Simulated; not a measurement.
# HoTe3: from a guess to a relaxed structure, part 3 of 3

The task: take a trial cell of HoTe3 to zero force and stress.

DFT PBE, scalar-relativistic, plane waves, PAW; 4f electrons in the core of a trivalent norm-conserving potential.

## 4. Relaxation on the finer mesh

The end of the coarse run is made exact in the group found at a tolerance of 0.06 Å and reduced to its primitive cell.

input.yaml reads:

```yaml
crystal:
  lattice:
    - [6.8668844528, 0.0, 0.0]
    - [-3.4334422264, 5.9468963809, 0.0]
    - [0.0, 0.0, 5.5921945389]
  atoms:
    - { symbol: Ho, position: [0.3333333333, 0.6666666667, 0.75] }
    - { symbol: Ho, position: [0.6666666667, 0.3333333333, 0.25] }
    - { symbol: Te, position: [0.1774993441, 0.3549986882, 0.25] }
    - { symbol: Te, position: [0.1774993441, 0.8225006559, 0.25] }
    - { symbol: Te, position: [0.6450013118, 0.8225006559, 0.25] }
    - { symbol: Te, position: [0.8225006559, 0.6450013118, 0.75] }
    - { symbol: Te, position: [0.8225006559, 0.1774993441, 0.75] }
    - { symbol: Te, position: [0.3549986882, 0.1774993441, 0.75] }
basis:
  ecutwfc: 690
kpoints:
  mp_grid: { grid: [6, 6, 8] }
hamiltonian:
  xc: pbe
  pseudopotentials:
    kind: paw
    paw: { Ho: "pseudopotentials/pbe/nc/lanthanide_3plus/Ho.nc.paw" }
scf:
  occupations: { method: gaussian, width: 0.1 }
output:
  forces: true
  stress: true
  eigenvalues: true
relax:
  adjacent_minimum: "off"
  f_tol: 0.01
  max_steps: 80
  cell: { stress_tol: 0.05 }
```

Started as:

```sh
dft run input.yaml --threads 1 --pin off --max-ram 2560MiB --backend cpu --events-out ev --progress --plain --runs-dir out
```

The log of the run:

```text
Warning: RAYON_NUM_THREADS=1 ignored (pool sized by the plan → 1); use --threads N
Ho: read from a norm-conserving record beside PAW files; such a site has no one-centre terms, and under a hybrid no exact exchange with its core (scaled_semilocal), whatever hamiltonian.pseudopotentials.frozen_core_exchange says
Engine: dft, x86_64-unknown-linux-gnu
Pseudopotentials: kind: paw
Pseudopotential: Ho, nc, valence charge 11, recommended cutoff 680.284656 eV (normal), <dir>
Pseudopotential: Te, paw, valence charge 16, recommended cutoff 420 eV (normal), Te.paw
Functional definition: PBE
  parameter kappa = 0.804
  parameter beta = 0.06672455060314922
  exchange = pbe_x(kappa = kappa, mu = beta*pi^2/3)
  correlation = pbe_c(beta = beta)
Crystal: 8 atoms, lattice volume = 228.366 Å³
Basis set: ecut = 690 eV, 9389 PW (Γ), exchange–correlation on 120×120×96 points (8 copies of the dense FFT grid, shifted against one another)
Bands: 71, of which v1, the nominal top of the filled ones, is band 59 counted from 1 (58 counted from 0)
Symmetry: 24 space group operations
Space group: P63/mmc (ITA 194), of the structure as read, at distance tolerance 6.1e-5 Å
k-points: 35 of 288
Non-local potential: Ho, projectors of the file, l = 0: 2, l = 1: 2, l = 2: 2, l = 3: 1
Non-local potential: Te, projectors of the file, l = 0: 2, l = 1: 2, l = 2: 2, l = 3: 2
PAW form: soft (Blöchl's): semilocal exchange-correlation on the pseudo side does not see the compensation charge
PAW one-centre angular grid: Te, 590 points (default); XC on 64 Gauss nodes
Initial density: superposition of atomic densities (chi_scale 0.1, normalization cell, long waves kept (reshape's long-wave potential 0.01 eV rms))
Initial wavefunctions: pseudopotential atomic-orbital guess
Functional: x = pbe(κ = 0.804, μ = 0.2195149727645171), c = pbe(β = 0.06672455060314922)
SCF iter   1: F=—  HF=-44288.437575 eV  |F-HF|=—  |Δ(HF+E_count)|=         —  Δρ=3.50e-2  dr2=1.06e1  ethr=3.10e-3  ⟨swp⟩=6.7  Hψ=10044  notcnv=0
preconditioner: auto → Kerker (q_TF=auto, 2.444 Å⁻¹)  [metal: Δε(μ)=0.023 eV  Ē_g=6.786 eV  σ=0.100 eV  W_gap=0.13  n_scr=58 (ndim 8)  ℏωp=15.9 eV  f_vac=0.000  D(μ)=5.55/eV (n_scr^D=26)]
SCF iter   2: F=—  HF=-44286.835940 eV  |F-HF|=—  |Δ(HF+E_count)|=    1.60e0  Δρ=1.62e-2  dr2=2.34e0  ethr=3.10e-3  ⟨swp⟩=3.0  Hψ=3332  notcnv=0  defer=165
SCF iter   3: F=—  HF=-44286.384493 eV  |F-HF|=—  |Δ(HF+E_count)|=   4.51e-1  Δρ=4.25e-3  dr2=1.83e-1  ethr=1.98e-3  ⟨swp⟩=3.2  Hψ=3375  notcnv=0  defer=165
SCF iter   4: F=—  HF=-44286.345151 eV  |F-HF|=—  |Δ(HF+E_count)|=   3.93e-2  Δρ=1.61e-3  dr2=1.52e-2  ethr=1.55e-4  ⟨swp⟩=2.3  Hψ=4113  notcnv=0  defer=162
SCF iter   5: F=—  HF=-44286.343425 eV  |F-HF|=—  |Δ(HF+E_count)|=   1.73e-3  Δρ=4.04e-4  dr2=7.48e-4  ethr=1.29e-5  ⟨swp⟩=2.1  Hψ=3807  notcnv=0  defer=160
SCF iter   6: F=—  HF=-44286.343727 eV  |F-HF|=—  |Δ(HF+E_count)|=   3.02e-4  Δρ=1.71e-4  dr2=1.38e-4  ethr=6.34e-7  ⟨swp⟩=2.2  Hψ=4347  notcnv=0  defer=160
SCF iter   7: F=—  HF=-44286.343727 eV  |F-HF|=—  |Δ(HF+E_count)|=   2.39e-7  Δρ=4.92e-5  dr2=1.12e-5  ethr=1.17e-7  ⟨swp⟩=2.1  Hψ=3935  notcnv=0  defer=160
SCF iter   8: F=—  HF=-44286.343860 eV  |F-HF|=—  |Δ(HF+E_count)|=   1.33e-4  Δρ=1.83e-5  dr2=5.61e-7  ethr=9.46e-9  ⟨swp⟩=2.0  Hψ=4498  notcnv=0  defer=160
SCF iter   9: F=—  HF=-44286.343860 eV  |F-HF|=—  |Δ(HF+E_count)|=   7.38e-9  Δρ=5.09e-6  dr2=1.13e-7  ethr=8.47e-11  ⟨swp⟩=14.8  Hψ=14444  notcnv=0
SCF iter  10: F=-44286.343860 eV  HF=-44286.343860 eV  |F-HF|=2.55e-10  |Δ(HF+E_count)|=   2.23e-8  Δρ=8.18e-7  dr2=1.60e-9  ethr=8.47e-11  ⟨swp⟩=5.0  Hψ=9042  notcnv=0
SCF 1 converged in 10 iterations: F = -44286.343860 eV  dr2 = 1.60e-9
relax step   1: F+E_penalty+E_count = -44286.34386004 eV  Δ(F+E_penalty+E_count) = +0.000e0 eV  max|allowed force component| = 1.577e-1 eV/Å  Δτ_max = 0.0000 Å  P = +0.016 GPa  Ω = 228.366 Å³  (10 SCF iters, dr2 threshold 1.00e-7 eV, accepted)
Crystal: 8 atoms, lattice volume = 229.045 Å³
Basis set: ecut = 690 eV, 9403 PW (Γ), exchange–correlation on 120×120×96 points (8 copies of the dense FFT grid, shifted against one another)
Initial density: handed on by an earlier stage of this run
Initial wavefunctions: those handed on with the density
iter 1 solved again at ethr=5.99e-6 eV; its pass at ethr=3.10e-3 eV (dr2=7.07e-3 eV) is discarded
SCF iter   1: F=—  HF=-44286.352532 eV  |F-HF|=—  |Δ(HF+E_count)|=         —  Δρ=1.13e-3  dr2=7.00e-3  ethr=5.99e-6  ⟨swp⟩=2.3  Hψ=13350  notcnv=0
preconditioner: auto → Kerker (q_TF=auto, 2.443 Å⁻¹)  [metal: Δε(μ)=0.009 eV  Ē_g=7.380 eV  σ=0.100 eV  W_gap=0.05  n_scr=58 (ndim 8)  ℏωp=15.9 eV  f_vac=0.000  D(μ)=5.00/eV (n_scr^D=26)]
SCF iter   2: F=—  HF=-44286.351445 eV  |F-HF|=—  |Δ(HF+E_count)|=   1.09e-3  Δρ=7.25e-4  dr2=3.40e-3  ethr=5.94e-6  ⟨swp⟩=1.0  Hψ=2485  notcnv=0
SCF iter   3: F=—  HF=-44286.350687 eV  |F-HF|=—  |Δ(HF+E_count)|=   7.58e-4  Δρ=1.67e-4  dr2=6.97e-5  ethr=2.88e-6  ⟨swp⟩=2.0  Hψ=3633  notcnv=0
SCF iter   4: F=—  HF=-44286.350815 eV  |F-HF|=—  |Δ(HF+E_count)|=   1.28e-4  Δρ=5.41e-5  dr2=2.19e-5  ethr=5.91e-8  ⟨swp⟩=2.3  Hψ=4521  notcnv=0
SCF iter   5: F=—  HF=-44286.350814 eV  |F-HF|=—  |Δ(HF+E_count)|=   1.51e-6  Δρ=1.96e-5  dr2=3.30e-6  ethr=1.85e-8  ⟨swp⟩=2.0  Hψ=3556  notcnv=0
SCF iter   6: F=-44286.350813 eV  HF=-44286.350813 eV  |F-HF|=9.53e-8  |Δ(HF+E_count)|=   5.56e-7  Δρ=6.78e-6  dr2=2.70e-7  ethr=6.78e-10  ⟨swp⟩=8.0  Hψ=11910  notcnv=0
SCF 2 converged in 6 iterations: F = -44286.350813 eV  dr2 = 2.70e-7
relax step   2: F+E_penalty+E_count = -44286.35081321 eV  Δ(F+E_penalty+E_count) = -6.953e-3 eV  max|allowed force component| = 1.690e-1 eV/Å  Δτ_max = 0.0298 Å  P = +0.209 GPa  Ω = 229.045 Å³  energy of the carried Pulay correction = -9.198e-6 eV  (6 SCF iters, dr2 threshold 8.00e-7 eV, accepted)
Crystal: 8 atoms, lattice volume = 229.397 Å³
iter 1 solved again at ethr=1.12e-6 eV; its pass at ethr=3.10e-3 eV (dr2=1.32e-3 eV) is discarded
SCF iter   1: F=—  HF=-44286.359527 eV  |F-HF|=—  |Δ(HF+E_count)|=         —  Δρ=5.18e-4  dr2=1.30e-3  ethr=1.12e-6  ⟨swp⟩=2.9  Hψ=10736  notcnv=0
preconditioner: auto → Kerker (q_TF=auto, 2.442 Å⁻¹)  [metal: Δε(μ)=0.010 eV  Ē_g=7.360 eV  σ=0.100 eV  W_gap=0.05  n_scr=58 (ndim 8)  ℏωp=15.9 eV  f_vac=0.000  D(μ)=5.66/eV (n_scr^D=26)]
SCF iter   2: F=—  HF=-44286.359311 eV  |F-HF|=—  |Δ(HF+E_count)|=   2.16e-4  Δρ=3.15e-4  dr2=5.07e-4  ethr=1.10e-6  ⟨swp⟩=1.6  Hψ=2585  notcnv=0
SCF iter   3: F=—  HF=-44286.359282 eV  |F-HF|=—  |Δ(HF+E_count)|=   2.92e-5  Δρ=5.30e-5  dr2=1.24e-5  ethr=4.30e-7  ⟨swp⟩=2.1  Hψ=3730  notcnv=0
SCF iter   4: F=—  HF=-44286.359281 eV  |F-HF|=—  |Δ(HF+E_count)|=   4.00e-7  Δρ=1.74e-5  dr2=1.99e-6  ethr=1.05e-8  ⟨swp⟩=2.0  Hψ=4412  notcnv=0
SCF iter   5: F=-44286.359281 eV  HF=-44286.359281 eV  |F-HF|=7.53e-8  |Δ(HF+E_count)|=   9.35e-8  Δρ=5.58e-6  dr2=1.81e-7  ethr=6.78e-10  ⟨swp⟩=8.2  Hψ=11715  notcnv=0
SCF 3 converged in 5 iterations: F = -44286.359281 eV  dr2 = 1.81e-7
relax step   3: F+E_penalty+E_count = -44286.35928103 eV  Δ(F+E_penalty+E_count) = -8.468e-3 eV  max|allowed force component| = 9.201e-3 eV/Å  Δτ_max = 0.0159 Å  P = -0.095 GPa  Ω = 229.397 Å³  energy of the carried Pulay correction = -1.397e-5 eV  (5 SCF iters, dr2 threshold 8.00e-7 eV, accepted)
[... 10 lines left out ...]
relax step   4: F+E_penalty+E_count = -44286.36138942 eV  Δ(F+E_penalty+E_count) = -2.108e-3 eV  max|allowed force component| = 8.161e-3 eV/Å  Δτ_max = 0.0044 Å  P = -0.080 GPa  Ω = 229.128 Å³  energy of the carried Pulay correction = -1.033e-5 eV  (6 SCF iters, dr2 threshold 8.87e-8 eV, accepted)
[... 12 lines left out ...]
relax step   5: F+E_penalty+E_count = -44286.36650845 eV  Δ(F+E_penalty+E_count) = -5.119e-3 eV  max|allowed force component| = 2.240e-2 eV/Å  Δτ_max = 0.0133 Å  P = +0.131 GPa  Ω = 227.841 Å³  energy of the carried Pulay correction = +7.147e-6 eV  (7 SCF iters, dr2 threshold 5.35e-8 eV, accepted)
[... 12 lines left out ...]
relax step   6: F+E_penalty+E_count = -44286.38038448 eV  Δ(F+E_penalty+E_count) = -1.388e-2 eV  max|allowed force component| = 6.878e-2 eV/Å  Δτ_max = 0.0164 Å  P = +0.010 GPa  Ω = 228.237 Å³  energy of the carried Pulay correction = +1.759e-6 eV  (6 SCF iters, dr2 threshold 2.63e-7 eV, accepted)
[... 11 lines left out ...]
relax step   7: F+E_penalty+E_count = -44286.38074089 eV  Δ(F+E_penalty+E_count) = -3.564e-4 eV  max|allowed force component| = 3.845e-3 eV/Å  Δτ_max = 0.0305 Å  P = +0.667 GPa  Ω = 226.095 Å³  energy of the carried Pulay correction = +3.101e-5 eV  (6 SCF iters, dr2 threshold 2.96e-7 eV, accepted)
[... 11 lines left out ...]
relax step   8: F+E_penalty+E_count = -44286.38844927 eV  Δ(F+E_penalty+E_count) = -7.708e-3 eV  max|allowed force component| = 5.804e-3 eV/Å  Δτ_max = 0.0091 Å  P = -0.285 GPa  Ω = 229.478 Å³  energy of the carried Pulay correction = -1.507e-5 eV  (6 SCF iters, dr2 threshold 8.00e-7 eV, accepted)
[... 9 lines left out ...]
relax step   9: F+E_penalty+E_count = -44286.38950578 eV  Δ(F+E_penalty+E_count) = -1.057e-3 eV  max|allowed force component| = 1.045e-3 eV/Å  Δτ_max = 0.0001 Å  P = +0.007 GPa  Ω = 228.275 Å³  energy of the carried Pulay correction = +1.238e-6 eV  (5 SCF iters, dr2 threshold 2.25e-7 eV, accepted)
Basis set: ecut = 690 eV, 9403 PW (Γ), exchange–correlation on 120×120×108 points (8 copies of the dense FFT grid, shifted against one another)
Initial wavefunctions: pseudopotential atomic-orbital guess (no wavefunctions were taken with the density)
iter 1 solved again at ethr=2.13e-7 eV; its pass at ethr=3.10e-3 eV (dr2=2.51e-4 eV) is discarded
SCF iter   1: F=—  HF=-44286.390069 eV  |F-HF|=—  |Δ(HF+E_count)|=         —  Δρ=8.52e-5  dr2=7.10e-7  ethr=2.13e-7  ⟨swp⟩=3.9  Hψ=17849  notcnv=0
preconditioner: auto → Kerker (q_TF=auto, 2.444 Å⁻¹)  [metal: Δε(μ)=0.042 eV  Ē_g=7.288 eV  σ=0.100 eV  W_gap=0.23  n_scr=70 (ndim 8)  ℏωp=15.9 eV  f_vac=0.000  D(μ)=4.52/eV (n_scr^D=26)]
SCF iter   2: F=—  HF=-44286.390083 eV  |F-HF|=—  |Δ(HF+E_count)|=   1.39e-5  Δρ=4.38e-5  dr2=2.08e-7  ethr=6.02e-10  ⟨swp⟩=3.1  Hψ=5705  notcnv=0
SCF iter   3: F=—  HF=-44286.390110 eV  |F-HF|=—  |Δ(HF+E_count)|=   2.73e-5  Δρ=1.39e-6  dr2=8.87e-9  ethr=1.76e-10  ⟨swp⟩=2.0  Hψ=4538  notcnv=0
SCF iter   4: F=—  HF=-44286.390110 eV  |F-HF|=—  |Δ(HF+E_count)|=   8.00e-9  Δρ=6.41e-7  dr2=2.30e-9  ethr=7.52e-12  ⟨swp⟩=2.1  Hψ=3700  notcnv=0
SCF iter   5: F=—  HF=-44286.390110 eV  |F-HF|=—  |Δ(HF+E_count)|=  5.31e-10  Δρ=2.43e-7  dr2=4.28e-10  ethr=1.95e-12  ⟨swp⟩=2.1  Hψ=4346  notcnv=0
SCF iter   6: F=-44286.390110 eV  HF=-44286.390110 eV  |F-HF|=2.18e-11  |Δ(HF+E_count)|=  3.64e-11  Δρ=1.03e-7  dr2=1.85e-11  ethr=1.00e-12  ⟨swp⟩=7.7  Hψ=11393  notcnv=0
SCF 10 converged in 6 iterations: F = -44286.390110 eV  dr2 = 1.85e-11
relax step  10: F+E_penalty+E_count = -44286.39011039 eV  Δ(F+E_penalty+E_count) = -6.046e-4 eV  max|allowed force component| = 9.942e-4 eV/Å  Δτ_max = 0.0000 Å  P = +0.013 GPa  Ω = 228.275 Å³  stress off target by 2.18e-2 GPa  SCF on the basis re-selected at this cell (its energy is not comparable with the rows above)  (6 SCF iters)
basis re-selected at this cell: Δ(F+E_penalty+E_count) = -6.046e-4 eV, ΔP = +0.007 GPa vs the last step (what re-selecting the basis moved, of the pressure what is left beyond the Pulay correction that the steps carried, after the strain that the cell walked since its last selection, with what the two solves' SCF thresholds leave and, on support functions, any second-order correction that the steps lacked; it is no measure of the basis error at this ecutwfc). The dense FFT grid was sized anew with the basis: this SCF ran on 60×60×54 points, the steps before it on 60×60×48, so part of this shift can come from that change (see relax.cell in the input reference). This SCF's stress stands 2.18e-2 GPa from its target on what of the cell is left free (relax.cell.stress_tol is 5.00e-2 GPa) and its largest allowed force component is 9.94e-4 eV/Å (relax.f_tol is 1.00e-2 eV/Å): within both
SCF converged after 6 iterations
Free energy (F): -44286.390110 eV
Harris-Foulkes:  -44286.390110 eV  (|F-HF|=2.18e-11)
Internal energy: -44286.367514 eV  (E = F + TS)
E sigma→0 (E₀):  -44286.378812 eV
Entropy (-TS):   -0.022597 eV (-2.825 meV/atom)
Fermi energy:    11.629024 eV
--- Per-component energies (eV) ---
  E_band       = -1587.590823
  E_kinetic    = 1671.783763
  E_local      = -7594.091553  (includes V_loc(G=0)·N_el)
  E_nonlocal   = -1833.903474
  E_hartree    = 4741.117139
  E_xc         = -1350.897171
  E_vxc        = -1035.425327  (∫ρ·V_xc dr)
  E_paw        = -27973.040397  (= ΣΔE_a)
  E_vpaw       = -2278.188515  (= ΣTr[D̂ρ^β])
  E_aug_tail   = 0.000275  (compensation charges beyond the density's cutoff)
  E_ewald      = -11947.336095
  E_smearing   = -0.022597  (= −TS)
  E_closure    = -0.000000  (closes the sum)
  Σ components = -44286.390110   (vs F -44286.390110, Δ=0.00e0)
--- Forces (eV/Å), atoms counted from 1 ---
  atom   1  Ho     0.00000000    -0.00000000    -0.00000000
  atom   2  Ho     0.00000000     0.00000000     0.00000000
  atom   3  Te     0.00000000    -0.00099417    -0.00000000
  atom   4  Te    -0.00086098     0.00049709    -0.00000000
  atom   5  Te     0.00086098     0.00049709    -0.00000000
  atom   6  Te     0.00000000     0.00099417     0.00000000
  atom   7  Te     0.00086098    -0.00049709     0.00000000
  atom   8  Te    -0.00086098    -0.00049709     0.00000000
  max |Σ_I F_I| component: 5.42e-18 eV/Å
--- Stress (GPa, compression-positive) ---
        0.009184       0.000000       0.000000
       -0.000000       0.009184      -0.000000
        0.000000      -0.000000       0.021845
  P = ⅓ Tr σ = 0.0134 GPa (0.134 kbar)
--- Band table (eV; the first three rows and the last of 35) ---
  k-point 0: bands = ["-38.9049", "-38.9045", "-25.6073", "-25.6028", "-25.5874", "-25.5874", "-25.5860", "-25.5860", "-25.5622", "-25.5622", "-25.5604", "-25.5604", "-25.5421", "-25.5346", "-25.5338", "-25.5334", "-25.5264", "-25.5264", "-25.5219", "-25.5219", "-25.4607", "-25.4600", "-25.4578", "-25.4578", "-25.4556", "-25.4500", "-25.4500", "-25.4492", "-25.4492", "-25.4483", "-25.4483", "-25.4405", "-13.6440", "-13.6440", "-13.6349", "-13.6349", "-13.6197", "-13.6086", "-1.8744", "-0.3698", "0.6762", "0.6762", "1.4313", "1.4313", "5.3989", "6.1594", "6.4092", "7.2602", "7.2602", "7.9193", "7.9193", "8.5423", "8.5423", "9.5606", "9.5606", "10.6829", "11.1156", "12.0548", "12.2414", "12.6422", "12.6422", "12.9800", "13.0981", "13.0981", "13.6111", "13.6111", "13.7743", "13.7743", "13.7994", "14.1502", "14.4832"]
  k-point 1: bands = ["-38.9048", "-38.9045", "-25.6071", "-25.6029", "-25.5874", "-25.5874", "-25.5860", "-25.5860", "-25.5622", "-25.5622", "-25.5604", "-25.5604", "-25.5418", "-25.5345", "-25.5341", "-25.5334", "-25.5262", "-25.5262", "-25.5221", "-25.5221", "-25.4607", "-25.4600", "-25.4579", "-25.4579", "-25.4550", "-25.4508", "-25.4508", "-25.4495", "-25.4495", "-25.4470", "-25.4470", "-25.4411", "-13.6436", "-13.6436", "-13.6352", "-13.6352", "-13.6197", "-13.6094", "-1.8249", "-0.4361", "0.7028", "0.7028", "1.4008", "1.4008", "5.4417", "5.9484", "6.7467", "7.1055", "7.1055", "7.7053", "7.7053", "8.8545", "8.8545", "9.8844", "9.8844", "10.1978", "11.1687", "11.9447", "12.3436", "12.6714", "12.6714", "12.8790", "13.0664", "13.0664", "13.5527", "13.5527", "13.7014", "13.7014", "13.8135", "14.3151", "14.6241"]
  k-point 2: bands = ["-38.9048", "-38.9046", "-25.6066", "-25.6034", "-25.5872", "-25.5872", "-25.5862", "-25.5862", "-25.5620", "-25.5620", "-25.5607", "-25.5607", "-25.5410", "-25.5351", "-25.5344", "-25.5336", "-25.5257", "-25.5257", "-25.5226", "-25.5226", "-25.4605", "-25.4600", "-25.4579", "-25.4579", "-25.4534", "-25.4530", "-25.4530", "-25.4483", "-25.4483", "-25.4460", "-25.4460", "-25.4427", "-13.6426", "-13.6426", "-13.6361", "-13.6361", "-13.6195", "-13.6116", "-1.6811", "-0.6206", "0.7794", "0.7794", "1.3144", "1.3144", "5.5555", "5.8116", "6.8810", "6.8810", "7.1976", "7.3271", "7.3271", "9.3382", "9.5351", "9.5351", "10.5604", "10.5604", "11.3248", "11.8332", "12.4559", "12.6127", "12.7488", "12.7488", "12.9558", "12.9558", "13.4535", "13.4535", "13.5055", "13.5055", "13.5998", "14.3645", "14.3645"]
  k-point 34: bands = ["-38.9047", "-38.9047", "-25.5965", "-25.5965", "-25.5835", "-25.5835", "-25.5804", "-25.5804", "-25.5669", "-25.5669", "-25.5616", "-25.5616", "-25.5453", "-25.5453", "-25.5345", "-25.5345", "-25.5276", "-25.5276", "-25.5239", "-25.5239", "-25.4610", "-25.4610", "-25.4546", "-25.4546", "-25.4523", "-25.4523", "-25.4522", "-25.4522", "-25.4505", "-25.4505", "-25.4446", "-25.4446", "-13.6422", "-13.6422", "-13.6392", "-13.6392", "-13.6136", "-13.6136", "-0.5300", "-0.5300", "0.0599", "0.0599", "0.9036", "0.9036", "6.4986", "6.4986", "7.3050", "7.3050", "7.4861", "7.4861", "9.2946", "9.2946", "9.4089", "9.4089", "9.4186", "9.4186", "10.4016", "10.4016", "11.2093", "11.2093", "11.2965", "11.2965", "13.5414", "13.5414", "13.8636", "13.8636", "14.6095", "14.6095", "14.7056", "14.7056", "15.3699"]
--- Relaxed structure (9 steps of the walk, 9 accepted, 1 SCFs on fresh bases) ---
  F+E_penalty+E_count = -44286.39011039 eV   max|allowed force component| = 9.942e-4 eV/Å   (the final SCF, on the basis selected at the relaxed cell)
  cell:  # Å, volume = 228.2754 Å³
    - [6.645009408635721, -3.691748402883216e-32, 2.145631550393664e-33]
    - [-3.3225047043178604, 5.754746956265145, 7.32799287382535e-33]
    - [1.7620245807013868e-33, 8.134680147571401e-33, 5.969490898667674]
  atoms:
    - { symbol: Ho, position: [0.3333333333333333, 0.6666666666666667, 0.7500000000000001] }
    - { symbol: Ho, position: [0.6666666666666666, 0.3333333333333333, 0.25] }
    - { symbol: Te, position: [0.1739947185018642, 0.3479894370037284, 0.25] }
    - { symbol: Te, position: [0.1739947185018643, 0.8260052814981358, 0.25] }
    - { symbol: Te, position: [0.6520105629962715, 0.8260052814981358, 0.25] }
    - { symbol: Te, position: [0.8260052814981358, 0.6520105629962716, 0.7500000000000001] }
    - { symbol: Te, position: [0.8260052814981357, 0.1739947185018642, 0.7500000000000001] }
    - { symbol: Te, position: [0.3479894370037285, 0.1739947185018642, 0.7500000000000001] }
```

It took 20 min on 1 thread of Intel Xeon at 2.50GHz (Skylake/Cascade Lake), shared host; peak memory 1.1 GiB.

The steps of the relaxation:

```
step  E - E(step 1) (eV/cell)  largest force component (eV/Å)  pressure (GPa)  volume (Å³)
   1                   0.0000                          0.1577            0.02       228.37
   2                  -0.0070                          0.1690            0.21       229.04
   3                  -0.0154                          0.0092           -0.09       229.40
   4                  -0.0175                          0.0082           -0.08       229.13
   5                  -0.0226                          0.0224            0.13       227.84
   6                  -0.0365                          0.0688            0.01       228.24
   7                  -0.0369                          0.0038            0.67       226.10
   8                  -0.0446                          0.0058           -0.29       229.48
   9                  -0.0456                          0.0010            0.01       228.28
  10                  -0.0462                          0.0010            0.01       228.28
```

Step 1 is the start. Step 10 repeats the geometry before it on a plane-wave basis chosen anew for that cell, so its energy need not be comparable with the rows above.

|  | before | after | change |
| --- | --- | --- | --- |
| a (Å) | 6.867 | 6.645 | -3.2 % |
| b (Å) | 6.867 | 6.645 | -3.2 % |
| c (Å) | 5.592 | 5.969 | +6.7 % |
| volume (Å³/atom) | 28.55 | 28.53 | 0.0 % |
| shortest distance (Å) | 3.210 | 3.176 | -1.1 % |
| space group (0.01 Å) | P6_3/mmc | P6_3/mmc | same |

Forces and stress were held to the start's 24 operations: a distortion of lower symmetry was not tested.

## 5. What came out

The summary covers parts 1 to 3. Changes of volume or cell count from the first structure of part 1.

| quantity | value |
| --- | --- |
| symmetry at the end (tolerance 0.05 Å) | space group P6_3/mmc (No. 194) |
| conventional cell | a = 6.645 Å, b = 6.645 Å, c = 5.969 Å, α = 90.00°, β = 90.00°, γ = 120.00° |
| volume | 28.53 Å³/atom |
| energy over the elements | -0.48 eV/atom |
| gap on the mesh | none (metal) |

In words: The space group P6_3/mmc (No. 194) is kept, and the volume per atom shrinks by 29.7 % from the first guess. A negative formation energy is needed for stability but isn't enough; other structures and compounds were not set against it here. No finished test with a distortion of lower symmetry is shown, so the end may be a saddle point. Spin-orbit coupling is left out for Ho, Te. The lanthanide's 4f electrons sit in the core of its potential, so it is trivalent by construction and shows no f bands or moments.

